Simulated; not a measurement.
# A two-dimensional sheet of SnO: a line through an energy map

How does the energy of a two-dimensional sheet of SnO (4 atoms in the cell) vary with lattice constant a of the sheet (both vectors scaled alike), at thickness: height of Sn4 above Sn1, all heights scaled alike = 2.446 Å?

Program: an electronic-structure code. Level of theory: DFT PBE+D3(BJ), scalar-relativistic, plane waves, PAW. These are calculated values, not measurements.

19 further runs of the same task are left out: 1 that didn't finish, 18 set aside as unsound or not needed.

## 1. The starting structure

It takes space group P4/nmm (No. 129, tetragonal). The conventional cell has a = 3.515 Å, b = 3.515 Å, c = 30.633 Å, α = 90.00°, β = 90.00°, γ = 90.00°. Sn (site symmetry 4mm) has 4 O at 2.14 Å as nearest neighbours. O (site symmetry -4m2) is surrounded by 4 Sn at 2.14 Å.

Coordinates:

```
CELL_PARAMETERS angstrom
3.51500 0.00000 0.00000
0.00000 3.51500 0.00000
0.00000 0.00000 30.63340
ATOMIC_POSITIONS crystal
Sn 0.50000 0.00000 0.46008
O 0.00000 0.00000 0.50000
O 0.50000 0.50000 0.50000
Sn 0.00000 0.50000 0.53992
```

This is the geometry of the first run shown, built on a cell relaxed beforehand with the same method.

## 2. The scan

Atoms count from 1 in the order of the input.

The lattice constant and the thickness of a sheet are varied, nothing relaxed.

The axes are (1) lattice constant a of the sheet (both vectors scaled alike): 7 values from 3.515 to 4.126 Å; (2) thickness: height of Sn4 above Sn1, all heights scaled alike: 7 values from 2.118 to 2.610 Å.

Nothing else is relaxed. Points are written as (first, second).

## 3. Grid point (3.515 Å, 2.446 Å)

The sheet is isolated along c: the input cuts the Coulomb interaction between periodic copies.

Input file input.yaml:

```yaml
crystal:
  lattice:
    - [3.515, 0.0, 0.0]
    - [0.0, 3.515, 0.0]
    - [0.0, 0.0, 30.6334027786]
  atoms:
    - { symbol: Sn, position: [0.5, 0.0, 0.4600762603] }
    - { symbol: O, position: [0.0, 0.0, 0.5] }
    - { symbol: O, position: [0.5, 0.5, 0.5] }
    - { symbol: Sn, position: [0.0, 0.5, 0.5399237397] }
  periodic: [true, true, false]
basis:
  ecutwfc: 420
kpoints:
  mp_grid: { grid: [6, 6, 1] }
hamiltonian:
  xc: pbe
  dispersion: d3bj
scf:
  occupations: { method: gaussian, width: 0.02 }
output:
  forces: true
  stress: true
  eigenvalues: true
```

On the command line:

```
dft run input.yaml --threads 1 --pin off --max-ram 3072MiB --backend cpu --events-out ev --progress --plain --runs-dir out
```

What it wrote, cut to the lines that bear on the results:

```text
Warning: RAYON_NUM_THREADS=1 ignored (pool sized by the plan → 1); use --threads N
[...]
Pseudopotentials: kind: paw
Pseudopotential: Sn, paw, valence charge 14, recommended cutoff 420 eV (normal), Sn.paw
Pseudopotential: O, paw, valence charge 6, recommended cutoff 420 eV (normal), O.paw
Functional definition: PBE
[...]
Crystal: 4 atoms, lattice volume = 378.483 Å³
Basis set: ecut = 420 eV, 7395 PW (Γ), exchange–correlation on 48×48×432 points (8 copies of the dense FFT grid, shifted against one another)
Bands: 24, of which v1, the nominal top of the filled ones, is band 20 counted from 1 (19 counted from 0)
Symmetry: 16 space group operations
Space group: P4/nmm (ITA 129), of the structure as read, at distance tolerance 7.2e-5 Å
k-points: 10 of 36
[...]
SCF iter   1: F=—  HF=-13183.196167 eV  |F-HF|=—  |Δ(HF+E_count)|=         —  Δρ=1.37e-3  dr2=7.62e-3  ethr=1.77e-3  ⟨swp⟩=12.2  Hψ=1737  notcnv=0
[...]
SCF iter   7: F=-13183.199487 eV  HF=-13183.199487 eV  |F-HF|=2.29e-8  |Δ(HF+E_count)|=   4.33e-7  Δρ=3.42e-6  dr2=4.53e-8  ethr=2.50e-10  ⟨swp⟩=13.3  Hψ=1574  notcnv=0
[...]
SCF converged after 7 iterations
Free energy (F): -13183.199487 eV
[...]
E sigma→0 (E₀):  -13183.199487 eV
Fermi energy:    -4.240777 eV
[...]
--- Forces (eV/Å), atoms counted from 1 ---
  atom   1  Sn     0.00000000     0.00000000    -1.27873170
  atom   2  O     -0.00000000     0.00000000    -0.00000000
  atom   3  O      0.00000000     0.00000000     0.00000000
  atom   4  Sn    -0.00000000     0.00000000     1.27873170
[...]
--- 2D stress c σ (N/m, compression-positive) ---
       10.913435       0.000000       0.000000
        0.000000      10.913435       0.000000
        0.000000       0.000000       0.000000
  P = ½ c Tr σ = 10.9134 N/m
--- Band table (eV; the first three rows and the last of 10) ---
  k-point 0: bands = ["-26.4955", "-25.9504", "-25.8187", "-25.8187", "-25.7811", "-25.7470", "-25.7349", "-25.7112", "-25.6847", "-25.6847", "-25.6112", "-21.7921", "-13.7780", "-10.9208", "-10.9208", "-9.5742", "-8.1186", "-7.1439", "-7.1439", "-6.1865", "-1.6815 (-1.6815°)", "-1.3000 [...]
  ° read free of the cell's end (the report's vacuum.weakly_bound_levels)
```

Run time: 5.8 s. Hardware: 1 thread of AMD EPYC 7R43 (Zen 3), shared host; peak memory 0.56 GiB.

From the log: gap on the mesh 2.97 eV; ionisation potential 5.73 eV; electron affinity 2.75 eV.

## 4. The run at (3.617 Å, 2.446 Å)

input.yaml: that of step 3 with these lines changed.

```diff
@@ -2,4 +2,4 @@
   lattice:
-    - [3.515, 0.0, 0.0]
-    - [0.0, 3.515, 0.0]
+    - [3.617, 0.0, 0.0]
+    - [0.0, 3.617, 0.0]
     - [0.0, 0.0, 30.6334027786]
```

On the command line:

```
dft run input.yaml --threads 1 --pin off --max-ram 3072MiB --backend cpu --events-out ev --progress --plain --runs-dir out
```

What it wrote, cut to the lines that bear on the results:

```text
Warning: RAYON_NUM_THREADS=1 ignored (pool sized by the plan → 1); use --threads N
[...]
Pseudopotentials: kind: paw
Pseudopotential: Sn, paw, valence charge 14, recommended cutoff 420 eV (normal), Sn.paw
Pseudopotential: O, paw, valence charge 6, recommended cutoff 420 eV (normal), O.paw
Functional definition: PBE
[...]
Crystal: 4 atoms, lattice volume = 400.767 Å³
Basis set: ecut = 420 eV, 7799 PW (Γ), exchange–correlation on 50×50×432 points (8 copies of the dense FFT grid, shifted against one another)
Bands: 24, of which v1, the nominal top of the filled ones, is band 20 counted from 1 (19 counted from 0)
Symmetry: 16 space group operations
Space group: P4/nmm (ITA 129), of the structure as read, at distance tolerance 7.4e-5 Å
k-points: 10 of 36
[...]
SCF iter   1: F=—  HF=-13183.569985 eV  |F-HF|=—  |Δ(HF+E_count)|=         —  Δρ=1.27e-3  dr2=4.36e-3  ethr=1.77e-3  ⟨swp⟩=10.5  Hψ=1605  notcnv=0
[...]
SCF iter   8: F=-13183.576203 eV  HF=-13183.576203 eV  |F-HF|=1.99e-8  |Δ(HF+E_count)|=   2.69e-8  Δρ=1.69e-6  dr2=2.33e-8  ethr=2.50e-10  ⟨swp⟩=10.2  Hψ=1375  notcnv=0
[...]
SCF converged after 8 iterations
Free energy (F): -13183.576203 eV
[...]
E sigma→0 (E₀):  -13183.576203 eV
Fermi energy:    -4.128479 eV
[...]
--- Forces (eV/Å), atoms counted from 1 ---
  atom   1  Sn     0.00000000     0.00000000    -0.47611641
  atom   2  O     -0.00000000     0.00000000    -0.00000000
  atom   3  O      0.00000000     0.00000000     0.00000000
  atom   4  Sn    -0.00000000     0.00000000     0.47611641
[...]
--- 2D stress c σ (N/m, compression-positive) ---
        5.909749       0.000000       0.000000
        0.000000       5.909749       0.000000
        0.000000       0.000000       0.000000
  P = ½ c Tr σ = 5.9097 N/m
--- Band table (eV; the first three rows and the last of 10) ---
[... band rows left out ...]
[...]
  ° read free of the cell's end (the report's vacuum.weakly_bound_levels)
```

Run time: 6.8 s. Hardware: 1 thread of AMD EPYC 7R43 (Zen 3), shared host; peak memory 0.57 GiB.

Read from this run: gap on the mesh 3.12 eV; ionisation potential 5.69 eV; electron affinity 2.57 eV.

## 5. Grid point (3.821 Å, 2.446 Å)

input.yaml: that of step 4 with these lines changed.

```diff
@@ -2,4 +2,4 @@
   lattice:
-    - [3.617, 0.0, 0.0]
-    - [0.0, 3.617, 0.0]
+    - [3.821, 0.0, 0.0]
+    - [0.0, 3.821, 0.0]
     - [0.0, 0.0, 30.6334027786]
@@ -24 +24,5 @@
   eigenvalues: true
+  write_density: true
+  write_potential: true
+  elf: true
+  volumetric_format: npy
```

On the command line:

```
dft run input.yaml --threads 1 --pin off --max-ram 3072MiB --backend cpu --events-out ev --progress --plain --runs-dir out
```

What it wrote:

```text
Warning: RAYON_NUM_THREADS=1 ignored (pool sized by the plan → 1); use --threads N
Engine: dft, x86_64-unknown-linux-gnu
Pseudopotentials: kind: paw
Pseudopotential: Sn, paw, valence charge 14, recommended cutoff 420 eV (normal), Sn.paw
Pseudopotential: O, paw, valence charge 6, recommended cutoff 420 eV (normal), O.paw
Functional definition: PBE
  parameter kappa = 0.804
  parameter beta = 0.06672455060314922
  exchange = pbe_x(kappa = kappa, mu = beta*pi^2/3)
  correlation = pbe_c(beta = beta)
Crystal: 4 atoms, lattice volume = 447.249 Å³
Basis set: ecut = 420 eV, 8719 PW (Γ), exchange–correlation on 54×54×432 points (8 copies of the dense FFT grid, shifted against one another)
Bands: 24, of which v1, the nominal top of the filled ones, is band 20 counted from 1 (19 counted from 0)
Symmetry: 16 space group operations
Space group: P4/nmm (ITA 129), of the structure as read, at distance tolerance 7.6e-5 Å
k-points: 10 of 36
Non-local potential: Sn, projectors of the file, l = 0: 2, l = 1: 2, l = 2: 2, l = 3: 2
Non-local potential: O, projectors of the file, l = 0: 2, l = 1: 2, l = 2: 1
PAW form: soft (Blöchl's): semilocal exchange-correlation on the pseudo side does not see the compensation charge
PAW one-centre angular grid: Sn, 590 points (default); XC on 64 Gauss nodes
PAW one-centre angular grid: O, 110 points (default); XC on 64 Gauss nodes
Initial density: superposition of atomic densities (neutral atoms: chi_scale 0, normalization atom), corrected by the library's trained network
Initial wavefunctions: pseudopotential atomic-orbital guess
Functional: x = pbe(κ = 0.804, μ = 0.2195149727645171), c = pbe(β = 0.06672455060314922)
SCF iter   1: F=—  HF=-13183.787793 eV  |F-HF|=—  |Δ(HF+E_count)|=         —  Δρ=1.98e-3  dr2=4.36e-2  ethr=1.77e-3  ⟨swp⟩=9.9  Hψ=1372  notcnv=0
preconditioner: auto → Resta (q_TF=auto, 1.824 Å⁻¹)  ε∞=1.4  [insulator: Δε(μ)=3.052 eV  Ē_g=17.319 eV  σ=0.020 eV  W_gap=1.00  n_scr=44 (ndim 8)  ℏωp=11.1 eV  f_vac=0.786  D(μ)=0.00/eV (n_scr^D=0)  ε∞_Penn≈1.4  vacuum switching on, ρ_ref=2.2e-2 e/Å³]
SCF iter   2: F=—  HF=-13183.785920 eV  |F-HF|=—  |Δ(HF+E_count)|=   1.87e-3  Δρ=2.59e-3  dr2=3.41e-2  ethr=1.09e-4  ⟨swp⟩=4.6  Hψ=709  notcnv=0
SCF iter   3: F=—  HF=-13183.779325 eV  |F-HF|=—  |Δ(HF+E_count)|=   6.60e-3  Δρ=3.27e-4  dr2=9.34e-4  ethr=8.51e-5  ⟨swp⟩=3.0  Hψ=369  notcnv=0
SCF iter   4: F=—  HF=-13183.781104 eV  |F-HF|=—  |Δ(HF+E_count)|=   1.78e-3  Δρ=1.67e-4  dr2=1.65e-4  ethr=2.34e-6  ⟨swp⟩=3.9  Hψ=583  notcnv=0
SCF iter   5: F=—  HF=-13183.781276 eV  |F-HF|=—  |Δ(HF+E_count)|=   1.72e-4  Δρ=4.38e-5  dr2=8.68e-6  ethr=4.14e-7  ⟨swp⟩=3.5  Hψ=589  notcnv=0
SCF iter   6: F=—  HF=-13183.781181 eV  |F-HF|=—  |Δ(HF+E_count)|=   9.51e-5  Δρ=1.41e-5  dr2=1.24e-6  ethr=2.17e-8  ⟨swp⟩=3.2  Hψ=456  notcnv=0
iter 7 met the thresholds in force, and the SCF goes on: an eigenvalue changes by 12.67 meV, over its tolerance of 10.00 meV (output.eigenvalues, Limitations)
SCF iter   7: F=-13183.781181 eV  HF=-13183.781181 eV  |F-HF|=1.21e-7  |Δ(HF+E_count)|=   3.79e-7  Δρ=1.53e-6  dr2=1.14e-8  ethr=2.50e-10  ⟨swp⟩=16.3  Hψ=2699  notcnv=0
SCF iter   8: F=-13183.781181 eV  HF=-13183.781181 eV  |F-HF|=3.62e-10  |Δ(HF+E_count)|=   1.28e-7  Δρ=3.18e-7  dr2=3.23e-10  ethr=2.85e-11  ⟨swp⟩=9.5  Hψ=1778  notcnv=0
SCF 1 converged in 8 iterations: F = -13183.781181 eV  dr2 = 3.23e-10
SCF converged after 8 iterations
an eigenvalue changed by more than its tolerance at an iteration that met the thresholds in force, so the SCF went on 1 time: the last check found none over its tolerance
Free energy (F): -13183.781181 eV
Harris-Foulkes:  -13183.781181 eV  (|F-HF|=3.62e-10)
Internal energy: -13183.781181 eV  (E = F + TS)
E sigma→0 (E₀):  -13183.781181 eV
Fermi energy:    -3.861825 eV
--- Per-component energies (eV) ---
  E_band       = -735.136860
  E_kinetic    = 720.440626
  E_local      = -65767.920317  (includes V_loc(G=0)·N_el)
  E_nonlocal   = 31.542302
  E_hartree    = 32719.457285
  E_xc         = -911.874915
  E_vxc        = -378.865961  (∫ρ·V_xc dr)
  E_paw        = -8587.159587  (= ΣΔE_a)
  E_vpaw       = -779.252570  (= ΣTr[D̂ρ^β])
  E_aug_tail   = 0.004785  (compensation charges beyond the density's cutoff)
  E_ewald      = 28612.273463
  E_disp       = -0.544824  (pairwise vdW)
  E_smearing   = -0.000000  (= −TS)
  E_closure    = 0.000000  (closes the sum)
  Σ components = -13183.781181   (vs F -13183.781181, Δ=0.00e0)
--- Forces (eV/Å), atoms counted from 1 ---
  atom   1  Sn     0.00000000     0.00000000     0.72669464
  atom   2  O      0.00000000     0.00000000     0.00000000
  atom   3  O      0.00000000     0.00000000    -0.00000000
  atom   4  Sn     0.00000000     0.00000000    -0.72669464
  max |Σ_I F_I| component: 1.01e-28 eV/Å
--- 2D stress c σ (N/m, compression-positive) ---
       -0.922644       0.000000       0.000000
        0.000000      -0.922644       0.000000
        0.000000       0.000000       0.000000
  P = ½ c Tr σ = -0.9226 N/m
--- Band table (eV; the first three rows and the last of 10) ---
  k-point 0: bands = ["-25.8298", "-25.5408", "-25.4880", "-25.4823", "-25.4823", "-25.4626", "-25.4403", "-25.4128", "-25.4128", "-25.4111", "-23.6989", "-21.3232", "-12.1711", "-9.6716", "-9.6716", "-9.1468", "-7.2370", "-6.7050", "-6.7050", "-5.4540", "-2.2021", "-1.9590 (-1.9590°)", "-0.1508", "-0.0368"]
  k-point 1: bands = ["-25.8176", "-25.5388", "-25.4924", "-25.4891", "-25.4841", "-25.4742", "-25.4558", "-25.4323", "-25.4143", "-25.4039", "-23.4998", "-21.4471", "-12.0817", "-9.6722", "-9.5015", "-9.4065", "-7.5215", "-6.9427", "-6.7535", "-5.4188", "-1.6095 (-1.6095°)", "-1.5039 (-1.5039°)", "-0.7660", "0.1683"]
  k-point 2: bands = ["-25.7846", "-25.6266", "-25.5007", "-25.4995", "-25.4910", "-25.4849", "-25.4432", "-25.4198", "-25.4136", "-25.3988", "-23.0022", "-21.8177", "-11.7827", "-10.2468", "-9.4403", "-9.0205", "-8.0490", "-7.5550", "-6.5567", "-5.4570", "-1.8675", "-1.5893", "-0.4240", "-0.0084"]
  k-point 9: bands = ["-25.7683", "-25.7683", "-25.5091", "-25.5091", "-25.4690", "-25.4690", "-25.4097", "-25.4097", "-25.3900", "-25.3900", "-22.1393", "-22.1393", "-12.4974", "-12.4974", "-9.0082", "-9.0082", "-6.0829", "-6.0829", "-6.0811", "-6.0811", "-2.3245", "-2.3245", "-0.2436", "-0.2436"]
  ° read free of the cell's end (the report's vacuum.weakly_bound_levels)
```

Wall time 11 s (1 thread of AMD EPYC 7R43 (Zen 3), shared host); peak memory 0.59 GiB.

This gives gap on the mesh 3.07 eV; ionisation potential 5.40 eV; electron affinity 2.32 eV.

Density in a lattice plane of the grid's cell (edges 3.82 and 30.63 Å, at 0.000 of the third edge), which holds Sn and O.

Ten even steps from '0' (0.00 e/Å³) to '9' (10.33 e/Å³):
```
000000
000000
000000
000000
000000
000000
000000
000000
000000
710001
002920
000000
000000
000000
000000
000000
000000
000000
000000
000000
```
Columns run along the first of these edges and rows up along the second, over one cell in 6 and 20 even steps from the bottom left corner. Atoms in the plane (fractional): Sn at (0.50, 0.46), O at (0.00, 0.50).

ELF in the same plane.

Values, 12 rows by 6 columns:
```
0.00 0.00 0.00 0.00 0.00 0.00
0.00 0.00 0.00 0.00 0.00 0.00
0.00 0.00 0.00 0.00 0.00 0.00
0.00 0.00 0.00 0.00 0.00 0.00
0.04 0.03 0.01 0.00 0.01 0.03
0.24 0.81 0.19 0.12 0.19 0.81
0.04 0.61 0.83 0.76 0.83 0.61
0.00 0.00 0.01 0.02 0.01 0.00
0.00 0.00 0.00 0.00 0.00 0.00
0.00 0.00 0.00 0.00 0.00 0.00
0.00 0.00 0.00 0.00 0.00 0.00
0.00 0.00 0.00 0.00 0.00 0.00
```
Columns run along the first of these edges and rows up along the second, over one cell in 6 and 12 even steps from the bottom left corner. Atoms in the plane (fractional): Sn at (0.50, 0.46), O at (0.00, 0.50).

Both are smooth fields of the valence electrons: close to the nuclei they are not physical.

The highest ELF values outside the cores: 0.95 outside the outer layer, 2.0 Å from Sn; 0.84 in the shell around O, 0.6 Å from O.

## 6. Grid point (3.922 Å, 2.446 Å)

input.yaml: that of step 5 with these lines changed.

```diff
@@ -2,4 +2,4 @@
   lattice:
-    - [3.821, 0.0, 0.0]
-    - [0.0, 3.821, 0.0]
+    - [3.922, 0.0, 0.0]
+    - [0.0, 3.922, 0.0]
     - [0.0, 0.0, 30.6334027786]
@@ -24,5 +24 @@
   eigenvalues: true
-  write_density: true
-  write_potential: true
-  elf: true
-  volumetric_format: npy
```

On the command line:

```
dft run input.yaml --threads 1 --pin off --max-ram 3072MiB --backend cpu --events-out ev --progress --plain --runs-dir out
```

What it wrote:

```text
Warning: RAYON_NUM_THREADS=1 ignored (pool sized by the plan → 1); use --threads N
Engine: dft, x86_64-unknown-linux-gnu
Pseudopotentials: kind: paw
Pseudopotential: Sn, paw, valence charge 14, recommended cutoff 420 eV (normal), Sn.paw
Pseudopotential: O, paw, valence charge 6, recommended cutoff 420 eV (normal), O.paw
Functional definition: PBE
  parameter kappa = 0.804
  parameter beta = 0.06672455060314922
  exchange = pbe_x(kappa = kappa, mu = beta*pi^2/3)
  correlation = pbe_c(beta = beta)
Crystal: 4 atoms, lattice volume = 471.206 Å³
Basis set: ecut = 420 eV, 9303 PW (Γ), exchange–correlation on 54×54×432 points (8 copies of the dense FFT grid, shifted against one another)
Bands: 24, of which v1, the nominal top of the filled ones, is band 20 counted from 1 (19 counted from 0)
Symmetry: 16 space group operations
Space group: P4/nmm (ITA 129), of the structure as read, at distance tolerance 7.8e-5 Å
k-points: 10 of 36
Non-local potential: Sn, projectors of the file, l = 0: 2, l = 1: 2, l = 2: 2, l = 3: 2
Non-local potential: O, projectors of the file, l = 0: 2, l = 1: 2, l = 2: 1
PAW form: soft (Blöchl's): semilocal exchange-correlation on the pseudo side does not see the compensation charge
PAW one-centre angular grid: Sn, 590 points (default); XC on 64 Gauss nodes
PAW one-centre angular grid: O, 110 points (default); XC on 64 Gauss nodes
Initial density: superposition of atomic densities (neutral atoms: chi_scale 0, normalization atom), corrected by the library's trained network
Initial wavefunctions: pseudopotential atomic-orbital guess
Functional: x = pbe(κ = 0.804, μ = 0.2195149727645171), c = pbe(β = 0.06672455060314922)
SCF iter   1: F=—  HF=-13183.689816 eV  |F-HF|=—  |Δ(HF+E_count)|=         —  Δρ=2.38e-3  dr2=7.54e-2  ethr=1.77e-3  ⟨swp⟩=10.0  Hψ=1306  notcnv=0
preconditioner: auto → Resta (q_TF=auto, 1.809 Å⁻¹)  ε∞=1.4  [insulator: Δε(μ)=2.897 eV  Ē_g=17.075 eV  σ=0.020 eV  W_gap=1.00  n_scr=52 (ndim 8)  ℏωp=10.8 eV  f_vac=0.788  D(μ)=0.00/eV (n_scr^D=0)  ε∞_Penn≈1.4  vacuum switching on, ρ_ref=2.1e-2 e/Å³]
SCF iter   2: F=—  HF=-13183.688993 eV  |F-HF|=—  |Δ(HF+E_count)|=   8.23e-4  Δρ=3.51e-3  dr2=6.66e-2  ethr=1.89e-4  ⟨swp⟩=5.0  Hψ=704  notcnv=0
SCF iter   3: F=—  HF=-13183.676324 eV  |F-HF|=—  |Δ(HF+E_count)|=   1.27e-2  Δρ=3.09e-4  dr2=1.30e-3  ethr=1.66e-4  ⟨swp⟩=3.1  Hψ=369  notcnv=0
SCF iter   4: F=—  HF=-13183.678001 eV  |F-HF|=—  |Δ(HF+E_count)|=   1.68e-3  Δρ=1.23e-4  dr2=1.43e-4  ethr=3.25e-6  ⟨swp⟩=4.5  Hψ=660  notcnv=0
SCF iter   5: F=—  HF=-13183.678485 eV  |F-HF|=—  |Δ(HF+E_count)|=   4.85e-4  Δρ=4.84e-5  dr2=1.26e-5  ethr=3.57e-7  ⟨swp⟩=4.0  Hψ=553  notcnv=0
SCF iter   6: F=—  HF=-13183.678580 eV  |F-HF|=—  |Δ(HF+E_count)|=   9.51e-5  Δρ=1.02e-5  dr2=9.27e-7  ethr=3.15e-8  ⟨swp⟩=3.0  Hψ=394  notcnv=0
SCF iter   7: F=-13183.678582 eV  HF=-13183.678582 eV  |F-HF|=8.52e-8  |Δ(HF+E_count)|=   1.47e-6  Δρ=1.60e-6  dr2=1.64e-8  ethr=2.50e-10  ⟨swp⟩=13.4  Hψ=1536  notcnv=0
SCF 1 converged in 7 iterations: F = -13183.678582 eV  dr2 = 1.64e-8
SCF converged after 7 iterations
Free energy (F): -13183.678582 eV
Harris-Foulkes:  -13183.678582 eV  (|F-HF|=8.52e-8)
Internal energy: -13183.678582 eV  (E = F + TS)
E sigma→0 (E₀):  -13183.678582 eV
Fermi energy:    -3.782906 eV
--- Per-component energies (eV) ---
  E_band       = -727.324369
  E_kinetic    = 717.066375
  E_local      = -62640.798819  (includes V_loc(G=0)·N_el)
  E_nonlocal   = 31.120930
  E_hartree    = 31160.262677
  E_xc         = -911.121407
  E_vxc        = -377.736456  (∫ρ·V_xc dr)
  E_paw        = -8585.962866  (= ΣΔE_a)
  E_vpaw       = -777.523939  (= ΣTr[D̂ρ^β])
  E_aug_tail   = 0.004725  (compensation charges beyond the density's cutoff)
  E_ewald      = 27046.265722
  E_disp       = -0.515918  (pairwise vdW)
  E_smearing   = -0.000000  (= −TS)
  E_closure    = 0.000000  (closes the sum)
  Σ components = -13183.678582   (vs F -13183.678582, Δ=0.00e0)
--- Forces (eV/Å), atoms counted from 1 ---
  atom   1  Sn     0.00000000     0.00000000     1.16729981
  atom   2  O      0.00000000     0.00000000     0.00000000
  atom   3  O      0.00000000     0.00000000    -0.00000000
  atom   4  Sn     0.00000000     0.00000000    -1.16729981
  max |Σ_I F_I| component: 2.22e-16 eV/Å
--- 2D stress c σ (N/m, compression-positive) ---
       -3.173651       0.000000       0.000000
        0.000000      -3.173651       0.000000
        0.000000       0.000000       0.000000
  P = ½ c Tr σ = -3.1737 N/m
--- Band table (eV; the first three rows and the last of 10) ---
  k-point 0: bands = ["-25.6623", "-25.4347", "-25.4031", "-25.3932", "-25.3932", "-25.3803", "-25.3614", "-25.3379", "-25.3372", "-25.3372", "-23.1282", "-21.1109", "-11.7206", "-9.2631", "-9.2631", "-9.0718", "-6.9311", "-6.5143", "-6.5143", "-5.2603", "-2.3211", "-2.1036", "-0.1253", "-0.0438"]
  k-point 1: bands = ["-25.6507", "-25.4327", "-25.4063", "-25.4002", "-25.3937", "-25.3772", "-25.3733", "-25.3554", "-25.3384", "-25.3319", "-22.9689", "-21.2191", "-11.6524", "-9.3345", "-9.2558", "-9.1042", "-7.1967", "-6.7322", "-6.5235", "-5.2449", "-1.7477", "-1.6483 (-1.6483°)", "-0.7838", "0.1670"]
  k-point 2: bands = ["-25.6194", "-25.4895", "-25.4122", "-25.4096", "-25.3939", "-25.3926", "-25.3621", "-25.3429", "-25.3411", "-25.3287", "-22.5551", "-21.5404", "-11.4158", "-10.0953", "-9.0202", "-8.6559", "-7.6878", "-7.2963", "-6.3431", "-5.3250", "-1.7803", "-1.4993", "-0.5993", "-0.1887"]
  k-point 9: bands = ["-25.5969", "-25.5969", "-25.4164", "-25.4164", "-25.3833", "-25.3833", "-25.3333", "-25.3333", "-25.3222", "-25.3222", "-21.8339", "-21.8339", "-12.0801", "-12.0801", "-8.5591", "-8.5591", "-6.0433", "-6.0433", "-5.9161", "-5.9161", "-2.2708", "-2.2708", "-0.2204", "-0.2204"]
  ° read free of the cell's end (the report's vacuum.weakly_bound_levels)
```

Run time: 7.6 s. Hardware: 1 thread of AMD EPYC 7R43 (Zen 3), shared host; peak memory 0.61 GiB.

From the log: gap on the mesh 2.92 eV; ionisation potential 5.24 eV; electron affinity 2.32 eV.

[end of part 1 of 2]
